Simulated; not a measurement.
# ZrCl2O2 (singlet): from a generated start to a stationary point

Aim: relax a generated start of ZrCl2O2 (singlet) and see which bonds hold.

The runs use an electronic-structure code, Gaussian basis; RKS PBE0/def2-TZVP.

### 1 Where the work starts

5 atoms, charge 0, spin multiplicity 1.

Atoms are counted from 1 here; the program's logs count them from 0.

Bond lengths: Zr1–O2 1.813 Å, Zr1–O3 1.813 Å, Zr1–Cl4 2.304 Å, Zr1–Cl5 2.304 Å. Angles: O2–Zr1–O3 113.4°, O2–Zr1–Cl4 110.1°, O2–Zr1–Cl5 110.1°, O3–Zr1–Cl4 110.1°, O3–Zr1–Cl5 110.1°, Cl4–Zr1–Cl5 102.5°.

Geometry (Å):

| atom | x (Å) | y (Å) | z (Å) |
| --- | --- | --- | --- |
| Zr1 | -0.0002 | 0.0004 | 0.3630 |
| O2 | 1.0708 | 1.0726 | 1.3572 |
| O3 | -1.0726 | -1.0698 | 1.3581 |
| Cl4 | -1.2694 | 1.2696 | -1.0819 |
| Cl5 | 1.2708 | -1.2718 | -1.0776 |

The start was built by rule and, where that kept it together, relaxed with GFN2-xTB. Sticks and bond lists go by distance. No spin-orbit coupling is included. Elements past krypton take def2 core potentials. 

### 2 The run

in.yaml

```yaml
crystal:
  periodic: [false, false, false]
  atoms:
    - {symbol: Zr, position_ang: [-0.000233, 0.000383, 0.363035]}
    - {symbol: O, position_ang: [1.070828, 1.072621, 1.357231]}
    - {symbol: O, position_ang: [-1.072568, -1.069759, 1.358116]}
    - {symbol: Cl, position_ang: [-1.269412, 1.269567, -1.081912]}
    - {symbol: Cl, position_ang: [1.270795, -1.271843, -1.077607]}
basis:
  gaussian: {orbitals: def2-TZVP}
hamiltonian: {xc: pbe0}
relax: {f_tol: 0.004, max_steps: 80}
```

On the command line:

```console
> dft run in.yaml --threads 1 --pin off --events-out ev --progress --plain --max-ram 2176MiB
```

Log, cut to the lines that bear on the results:

```text
Functional definition: PBE0
  name "PBE0"
  cite "Adamo & Barone, J. Chem. Phys. 110, 6158 (1999) doi:10.1063/1.478522"
  cite "Perdew, Burke & Ernzerhof, Phys. Rev. Lett. 77, 3865 (1996) doi:10.1103/PhysRevLett.77.3865"
  parent pbe
[...]
1237 factors; their error is unknown
[...]
mean field -30409.73496199 eV, -1117.5371473943 hartree, gradient 2.0e-6 eV, S^2 0.000000; 13 other end points of the search recorded, 0 dependent functions left out
[...]
reference -30409.73501184 eV, -1117.5371492264 hartree; 31, 31 occupied and 145, 145 virtual orbitals, 1237 factors
WARN: the results are in doubt because the forces break the atoms' symmetry
relax step   1: F+E_penalty+E_count = -30409.73496199 eV  Δ(F+E_penalty+E_count) = +0.000e0 eV  max|allowed force component| = 1.398e0 eV/Å  Δτ_max = 0.0000 Å  (704 SCF iters, accepted)
[...]
relax step   4: F+E_penalty+E_count = -30410.38250031 eV  Δ(F+E_penalty+E_count) = -2.500e-1 eV  max|allowed force component| = 1.128e0 eV/Å  Δτ_max = 0.1951 Å  (81 SCF iters, accepted)
[...]
relax step   7: F+E_penalty+E_count = -30413.02494215 eV  Δ(F+E_penalty+E_count) = -1.143e0 eV  max|allowed force component| = 1.671e0 eV/Å  Δτ_max = 0.1968 Å  (41 SCF iters, accepted)
[...]
relax step  10: F+E_penalty+E_count = -30413.34105435 eV  Δ(F+E_penalty+E_count) = -4.322e-2 eV  max|allowed force component| = 2.621e-1 eV/Å  Δτ_max = 0.0999 Å  (35 SCF iters, accepted)
[...]
relax step  12: F+E_penalty+E_count = -30413.34397726 eV  Δ(F+E_penalty+E_count) = -1.237e-3 eV  max|allowed force component| = 7.375e-3 eV/Å  Δτ_max = 0.0129 Å  (36 SCF iters, accepted)
[...]
relax step  13: F+E_penalty+E_count = -30413.34398394 eV  Δ(F+E_penalty+E_count) = -6.683e-6 eV  max|allowed force component| = 1.082e-3 eV/Å  Δτ_max = 0.0014 Å  (38 SCF iters, accepted)
1237 factors; their error is unknown
[...]
mean field -30413.34398394 eV, -1117.6697765049 hartree, gradient 1.1e-5 eV, S^2 0.000000; 1 other end points of the search recorded, 0 dependent functions left out
[...]
reference -30413.34403012 eV, -1117.6697782018 hartree; 31, 31 occupied and 145, 145 virtual orbitals, 1237 factors
Total energy: -30413.34403012 eV, -1117.6697782018 hartree
Atom 0 at     0.000028    -0.000046    -0.044401 Å, force    -0.000000     0.000001     0.000718 eV/Å
Atom 1 at     0.529251     0.506336     1.721372 Å, force    -0.001081    -0.000618    -0.000768 eV/Å
Atom 2 at    -0.531458    -0.502707     1.721756 Å, force     0.001082     0.000616    -0.000768 eV/Å
Atom 3 at    -1.401614     1.472173    -1.242383 Å, force     0.000504    -0.000373     0.000409 eV/Å
Atom 4 at     1.403202    -1.474787    -1.237481 Å, force    -0.000504     0.000374     0.000408 eV/Å
Dipole moment:     0.000183    -0.000301    -0.285826 e Å
```

It took 4.7 min on 1 thread of Arm Neoverse V1, shared host; peak memory 0.58 GiB.

Relaxation path: (the energy doesn't fall at every step)

| step | energy from step 1 (eV) | largest force component (eV/Å) |
| --- | --- | --- |
| 1 | 0.0000 | 1.3978 |
| 2 | -0.3097 | 1.2046 |
| 3 | -0.3976 | 1.0130 |
| 4 | -0.6475 | 1.1281 |
| 5 | -1.1932 | 1.8406 |
| 6 | -2.1468 | 2.3484 |
| 7 | -3.2900 | 1.6714 |
| 8 | -2.8595 | 5.8410 |
| 9 | -3.5629 | 0.6274 |
| 10 | -3.6061 | 0.2621 |
| 11 | -3.6078 | 0.2184 |
| 12 | -3.6090 | 0.0074 |
| 13 | -3.6090 | 0.0011 |

Bond lengths before and after, largest changes first:

| bond | before (Å) | after (Å) | change (Å) |
| --- | --- | --- | --- |
| O2–O3 | 3.031 | 1.464 | -1.567 |
| Zr1–O2 | 1.813 | 1.912 | +0.099 |
| Zr1–O3 | 1.813 | 1.912 | +0.099 |
| Zr1–Cl4 | 2.304 | 2.359 | +0.055 |
| Zr1–Cl5 | 2.304 | 2.359 | +0.055 |

Mulliken charges at the end point, from the report:

| atom | value (e) |
| --- | --- |
| Zr1 | 1.44 |
| O2 | -0.32 |
| O3 | -0.32 |
| Cl4 | -0.40 |
| Cl5 | -0.40 |

At the end: Bond lengths: Zr1–O2 1.912 Å, Zr1–O3 1.912 Å, Zr1–Cl4 2.359 Å, Zr1–Cl5 2.359 Å, O2–O3 1.464 Å. Angles: O2–Zr1–O3 45.0°, O2–Zr1–Cl4 117.9°, O2–Zr1–Cl5 117.9°, O3–Zr1–Cl4 117.9°, O3–Zr1–Cl5 117.9°, Cl4–Zr1–Cl5 119.1°, Zr1–O2–O3 67.5°, Zr1–O3–O2 67.5°.

### 3 What came out

| quantity | value |
| --- | --- |
| steps | 13 |
| energy gained | 3.609 eV |
| shift from the start (rms) | 0.604 Å |
| total energy | -30413.3440 eV |
| dipole moment | 1.37 D |

By distance, O2–O3 formed. O2–O3 went from 3.031 to 1.464 Å. No vibrations were run, so this is a stationary point, not a proven minimum, and this spin need not be the ground state's.
